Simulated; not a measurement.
# BH₆NOSi: single points with varied inputs, part 2 of 2

Gaussian basis; the settings change from run to run. Earlier steps stand in the parts before.

## Step 7: B2GP-PLYP/x2c-TZVPPall

in.yaml

```yaml
crystal:
  periodic: [false, false, false]
  atoms:
    - {symbol: B, position_ang: [-1.769474, 1.017169, 0.053754]}
    - {symbol: O, position_ang: [-0.784415, 0.361759, -0.583826]}
    - {symbol: Si, position_ang: [0.819182, 0.117310, -0.205313]}
    - {symbol: N, position_ang: [1.222061, -1.502171, 0.110859]}
    - {symbol: H, position_ang: [-1.550336, 1.568836, 1.102793]}
    - {symbol: H, position_ang: [-2.859906, 1.033284, -0.446902]}
    - {symbol: H, position_ang: [1.118355, 0.916072, 1.007588]}
    - {symbol: H, position_ang: [1.569926, 0.553452, -1.402321]}
    - {symbol: H, position_ang: [1.304705, -2.180400, -0.627972]}
    - {symbol: H, position_ang: [1.013003, -1.936512, 0.994239]}
basis:
  gaussian: {orbitals: x2c-TZVPPall}
hamiltonian: {xc: {name: B2GP-PLYP}}
```

Run with:

```
$ dft run in.yaml --threads 2 --pin off --events-out ev --progress --plain --max-ram 4352MiB
```

The log of the run:

```text
Functional definition: B2GP-PLYP
  name "B2GP-PLYP"
  cite "Karton, Tarnopolsky, Lamère, Schatz & Martin, J. Phys. Chem. A 112, 12868 (2008) doi:10.1021/jp801805p"
  cite "Becke, Phys. Rev. A 38, 3098 (1988) doi:10.1103/PhysRevA.38.3098"
  cite "Lee, Yang & Parr, Phys. Rev. B 37, 785 (1988) doi:10.1103/PhysRevB.37.785"
  parameter a = 0.65
  parameter c = 0.36
  exchange = (1 - a)*b88_x + a*exact_x
  correlation = (1 - c)*lyp_c + c*(mp2_os + mp2_ss)
1284 factors; integrals over basis functions are off by at most 1.2e-3 eV
mean field evaluation 1: about -12190.8013 eV, gradient 5.7e1 eV
mean field evaluation 2: about -12190.9280 eV, gradient 5.7e1 eV
mean field evaluation 4: about -12196.4975 eV, gradient 4.6e0 eV
mean field evaluation 8: about -12196.5493 eV, gradient 4.0e-1 eV
mean field evaluation 16: about -12196.5496 eV, gradient 4.5e-5 eV
mean field -12196.54964266 eV, -448.2149322494 hartree, gradient 9.3e-6 eV, S^2 0.000000; 0 other end points of the search recorded, 0 dependent functions left out
8 core orbitals not correlated: weight in the atoms' cores, before any rotation towards them, 1.000 or more for the frozen orbitals, at most 0.000 for the correlated occupied ones
reference -12196.54977392 eV, -448.2149370733 hartree; 12, 12 occupied and 199, 199 virtual orbitals, 1284 factors
second order -21.06590549 eV of doubles, -0.00000000 eV of singles
Total energy: -12204.13349990 eV, -448.4936338626 hartree
Relativity: scalar
```

It took 5.5 s on 2 threads of Arm Neoverse V2, shared host; peak memory 0.47 GiB.

## Step 8: wPBEh/def2-TZVPD

This run has multiplicity 3, the search for lower states set to light.

Changes to in.yaml since step 7:

```diff
@@ -14,3 +14,6 @@
 basis:
-  gaussian: {orbitals: x2c-TZVPPall}
-hamiltonian: {xc: {name: B2GP-PLYP}}
+  gaussian: {orbitals: def2-TZVPD}
+magnetization: {spin_polarized: true, initial_magnetization: 2}
+hamiltonian: {xc: {name: wPBEh}}
+scf: {lower_state_search: light}
+output: {forces: true}
```

Same command.

The log of the run:

```text
Functional definition: wPBEh
  name "wPBEh"
  cite "Heyd, Scuseria & Ernzerhof, J. Chem. Phys. 118, 8207 (2003) doi:10.1063/1.1564060"
  cite "Krukau, Vydrov, Izmaylov & Scuseria, J. Chem. Phys. 125, 224106 (2006) doi:10.1063/1.2404663"
  cite "Heyd & Scuseria, J. Chem. Phys. 120, 7274 (2004) doi:10.1063/1.1668634"
  cite "Ernzerhof & Perdew, J. Chem. Phys. 109, 3313 (1998) doi:10.1063/1.476928"
  cite "Perdew, Burke & Ernzerhof, Phys. Rev. Lett. 77, 3865 (1996) doi:10.1103/PhysRevLett.77.3865"
  parent pbe
  parameter a = 0.25
  parameter omega = 0.11/bohr
  exchange = wpbe_x - a*pbe_x_sr(omega) + a*exact_x_sr(omega)
  correlation = pbe_c
1130 factors; their error is unknown
162 factors; integrals over basis functions are off by at most 6.0e-7 eV
mean field evaluation 1: about -12165.0888 eV, gradient 5.7e1 eV
mean field evaluation 2: about -12107.6340 eV, gradient 1.2e2 eV
mean field evaluation 4: about -12170.6777 eV, gradient 3.3e1 eV
mean field evaluation 8: about -12180.6560 eV, gradient 3.7e0 eV
mean field evaluation 16: about -12180.7646 eV, gradient 1.7e-2 eV
mean field -12180.76456380 eV, -447.6348413009 hartree, gradient 1.7e-5 eV, S^2 2.005737; 1 other end points of the search recorded, 0 dependent functions left out
the calculation of the forces begins
reference -12180.76462572 eV, -447.6348435765 hartree; 21, 19 occupied and 190, 192 virtual orbitals, 1130 factors
Total energy: -12180.76462572 eV, -447.6348435765 hartree
Atom 0 at    -1.769474     1.017169     0.053754 Å, force     0.075558    -0.473082    -0.671461 eV/Å
Atom 1 at    -0.784415     0.361759    -0.583826 Å, force     0.845813    -0.061132     0.239012 eV/Å
Atom 2 at     0.819182     0.117310    -0.205313 Å, force     0.570412    -0.361325    -0.407107 eV/Å
Atom 3 at     1.222061    -1.502171     0.110859 Å, force     0.009273     0.086313     0.052804 eV/Å
Atom 4 at    -1.550336     1.568836     1.102793 Å, force    -0.430407     0.472064     0.647247 eV/Å
Atom 5 at    -2.859906     1.033284    -0.446902 Å, force    -0.959451     0.421734     0.172827 eV/Å
Atom 6 at     1.118355     0.916072     1.007588 Å, force    -0.113413    -0.029365    -0.079101 eV/Å
Atom 7 at     1.569926     0.553452    -1.402321 Å, force    -0.001098    -0.016918     0.038146 eV/Å
Atom 8 at     1.304705    -2.180400    -0.627972 Å, force     0.016279    -0.013951    -0.002299 eV/Å
Atom 9 at     1.013003    -1.936512     0.994239 Å, force    -0.012967    -0.024338     0.009933 eV/Å
Dipole moment:     0.350948    -0.394846     0.032145 e Å
```

Wall time 11 s (2 threads of Arm Neoverse V2, shared host); peak memory 0.62 GiB.

Largest force 1.062 eV/Å, dipole 2.54 D, ⟨S²⟩ 2.006.

## Step 9: r2SCAN0/aug-cc-pVDZ

Changes to in.yaml since step 8:

```diff
@@ -14,6 +14,4 @@
 basis:
-  gaussian: {orbitals: def2-TZVPD}
-magnetization: {spin_polarized: true, initial_magnetization: 2}
-hamiltonian: {xc: {name: wPBEh}}
-scf: {lower_state_search: light}
+  gaussian: {orbitals: aug-cc-pVDZ}
+hamiltonian: {xc: {name: r2SCAN0}}
 output: {forces: true}
```

Launched as before.

The log of the run:

```text
Functional definition: r2SCAN0
  name "r2SCAN0"
  cite "Bursch, Neugebauer, Ehlert & Grimme, J. Chem. Phys. 156, 134105 (2022) doi:10.1063/5.0086040"
  cite "Furness, Kaplan, Ning, Perdew & Sun, J. Phys. Chem. Lett. 11, 8208 (2020) doi:10.1021/acs.jpclett.0c02405"
  cite "Furness, Kaplan, Ning, Perdew & Sun, J. Phys. Chem. Lett. 11, 9248 (2020) doi:10.1021/acs.jpclett.0c03077"
  parent r2scan
  parameter a = 0.25
  parameter k0 = 0.174
  parameter k1 = 0.065
  parameter a1 = 4.9479
  exchange = (1 - a)*r2scan_x(k0 = k0, k1 = k1, a1 = a1) + a*exact_x
  correlation = r2scan_c
1347 factors; their error is unknown
mean field evaluation 1: about -12178.8924 eV, gradient 6.9e1 eV
mean field evaluation 2: about -12169.1000 eV, gradient 9.6e1 eV
mean field evaluation 4: about -12187.7322 eV, gradient 5.5e0 eV
mean field evaluation 8: about -12187.7903 eV, gradient 2.4e-2 eV
mean field evaluation 16: about -12187.8369 eV, gradient 1.5e-5 eV
mean field -12187.83690023 eV, -447.8947448711 hartree, gradient 1.5e-5 eV, S^2 0.000000; 0 other end points of the search recorded, 0 dependent functions left out
the calculation of the forces begins
reference -12187.83692492 eV, -447.8947457783 hartree; 20, 20 occupied and 130, 130 virtual orbitals, 1347 factors
Total energy: -12187.83692492 eV, -447.8947457783 hartree
Atom 0 at    -1.769474     1.017169     0.053754 Å, force    -0.044094     0.058548     0.072004 eV/Å
Atom 1 at    -0.784415     0.361759    -0.583826 Å, force    -0.876973     0.038618    -0.336315 eV/Å
Atom 2 at     0.819182     0.117310    -0.205313 Å, force     0.726632     0.436474     0.126642 eV/Å
Atom 3 at     1.222061    -1.502171     0.110859 Å, force     0.179682    -0.602724     0.117757 eV/Å
Atom 4 at    -1.550336     1.568836     1.102793 Å, force     0.021357     0.027789     0.053473 eV/Å
Atom 5 at    -2.859906     1.033284    -0.446902 Å, force    -0.038891    -0.008735    -0.035906 eV/Å
Atom 6 at     1.118355     0.916072     1.007588 Å, force     0.015773     0.041810     0.072949 eV/Å
Atom 7 at     1.569926     0.553452    -1.402321 Å, force     0.040899     0.021818    -0.068346 eV/Å
Atom 8 at     1.304705    -2.180400    -0.627972 Å, force    -0.015200    -0.005724     0.015116 eV/Å
Atom 9 at     1.013003    -1.936512     0.994239 Å, force    -0.009186    -0.007873    -0.017373 eV/Å
Dipole moment:     0.175033    -0.301417     0.083174 e Å
```

Run time: 5.5 s. Hardware: 2 threads of Arm Neoverse V2, shared host.

Largest force 0.940 eV/Å, dipole 1.72 D.

## Step 10: HSE06/cc-pVDZ

This run has D4 dispersion, relativity set to scalar, the search for lower states set to off.

Changes to in.yaml since step 9:

```diff
@@ -14,4 +14,5 @@
 basis:
-  gaussian: {orbitals: aug-cc-pVDZ}
-hamiltonian: {xc: {name: r2SCAN0}}
+  gaussian: {orbitals: cc-pVDZ}
+hamiltonian: {xc: {name: HSE06}, dispersion: d4, pseudopotentials: {relativity: scalar}}
+scf: {lower_state_search: off}
 output: {forces: true}
```

The command is unchanged.

The log of the run:

```text
Functional definition: HSE06
  name "HSE06"
  cite "Heyd, Scuseria & Ernzerhof, J. Chem. Phys. 118, 8207 (2003) doi:10.1063/1.1564060"
  cite "Krukau, Vydrov, Izmaylov & Scuseria, J. Chem. Phys. 125, 224106 (2006) doi:10.1063/1.2404663"
  cite "Heyd & Scuseria, J. Chem. Phys. 120, 7274 (2004) doi:10.1063/1.1668634"
  cite "Ernzerhof & Perdew, J. Chem. Phys. 109, 3313 (1998) doi:10.1063/1.476928"
  cite "Perdew, Burke & Ernzerhof, Phys. Rev. Lett. 77, 3865 (1996) doi:10.1103/PhysRevLett.77.3865"
  parent pbe
  parameter a = 0.25
  parameter omega = 0.11/bohr
  # The whole range is PBE's own exchange, as in plane waves. The composition of these papers is wPBEh.
  exchange = pbe_x - a*pbe_x_sr(omega) + a*exact_x_sr(omega)
  correlation = pbe_c
these checks for a lower state are left out or cut short: stability, starts, cluster_reference, orbital_swaps, neighbouring_geometries, increment
834 factors; integrals over basis functions are off by at most 1.3e-3 eV
86 factors; integrals over basis functions are off by at most 4.7e-7 eV
mean field evaluation 1: about -12191.7310 eV, gradient 6.3e1 eV
mean field evaluation 2: about -12180.1386 eV, gradient 9.6e1 eV
mean field evaluation 4: about -12198.9862 eV, gradient 5.9e0 eV
mean field evaluation 8: about -12199.2464 eV, gradient 2.1e-1 eV
mean field evaluation 16: about -12199.2465 eV, gradient 5.9e-6 eV
mean field -12199.24650343 eV, -448.3140400549 hartree, gradient 6.1e-6 eV, S^2 0.000000; 0 other end points of the search recorded, 0 dependent functions left out
the calculation of the forces begins
reference -12199.24654240 eV, -448.3140414868 hartree; 20, 20 occupied and 70, 70 virtual orbitals, 834 factors
Total energy: -12199.37828242 eV, -448.3188828434 hartree
Relativity: scalar
Atom 0 at    -1.769474     1.017169     0.053754 Å, force     0.005426     0.041568     0.066198 eV/Å
Atom 1 at    -0.784415     0.361759    -0.583826 Å, force    -1.115340     0.035310    -0.487221 eV/Å
Atom 2 at     0.819182     0.117310    -0.205313 Å, force     0.976461     0.249243     0.223553 eV/Å
Atom 3 at     1.222061    -1.502171     0.110859 Å, force     0.300258    -0.251529     0.075470 eV/Å
Atom 4 at    -1.550336     1.568836     1.102793 Å, force     0.045523     0.121424     0.226378 eV/Å
Atom 5 at    -2.859906     1.033284    -0.446902 Å, force    -0.239201    -0.015019    -0.136539 eV/Å
Atom 6 at     1.118355     0.916072     1.007588 Å, force     0.053934     0.121735     0.187537 eV/Å
Atom 7 at     1.569926     0.553452    -1.402321 Å, force     0.101556     0.060937    -0.189517 eV/Å
Atom 8 at     1.304705    -2.180400    -0.627972 Å, force    -0.020434    -0.220053    -0.233659 eV/Å
Atom 9 at     1.013003    -1.936512     0.994239 Å, force    -0.108183    -0.143615     0.267799 eV/Å
Dipole moment:     0.214116    -0.359170     0.087438 e Å
Checks for a lower state left out: stability, starts, cluster_reference, orbital_swaps, neighbouring_geometries, increment
```

It took 1.3 s on 2 threads of Arm Neoverse V2, shared host.

Largest force 1.218 eV/Å, dipole 2.05 D.

## Step 11: The runs in one table

```
                 level  charge  multiplicity               geometry  functions  energy (eV)   time
     HSE06/aug-cc-pVTZ       0             1                relaxed        326   -12184.639  6.5 s
        revPBE0/6-31G*       0             3                relaxed         76   -12181.795  4.6 s
        wB97/def2-TZVP       0             1                relaxed        166   -12192.531  3.8 s
    CCSD(T)/def2-mTZVP       0             1                relaxed        102   -12168.086  4.5 s
      BHLYP/def2-mTZVP       0             1  relaxed, point charge        102   -12191.112  3.9 s
B2GP-PLYP/x2c-TZVPPall       0             1                relaxed        219   -12204.133  5.5 s
      wPBEh/def2-TZVPD       0             3                relaxed        211   -12180.765   11 s
   r2SCAN0/aug-cc-pVDZ       0             1                relaxed        150   -12187.837  5.5 s
         HSE06/cc-pVDZ       0             1                relaxed         90   -12199.378  1.3 s
```

## Step 12: What came out

This closing draws on all 2 parts.

| quantity | value |
| --- | --- |
| runs | 9 |
| quickest | HSE06/cc-pVDZ, 1.3 s |
| slowest | wPBEh/def2-TZVPD, 11 s |
| spread of total energies, same state and geometry | 36.0 eV |
| dipole, same state and geometry | 1.72 to 2.05 D |

Run time spans a factor of 8, from HSE06/cc-pVDZ to wPBEh/def2-TZVPD. The jobs differ in tasks and options as well as level. Total energies at one charge and spin differ by 36 eV between levels, so only differences within one level mean anything. Some of these runs are scalar-relativistic and others not, which shifts the totals of all-electron atoms past neon by eV; core potentials, where a basis has them, take the core out of the total altogether. At the PBE0-D4/def2-TZVP geometry and in the same state, runs without warnings or point charges leave forces up to 1.22 eV/Å (HSE06/cc-pVDZ). At that geometry and state the dipole changes by 19 % between the lowest and highest value.
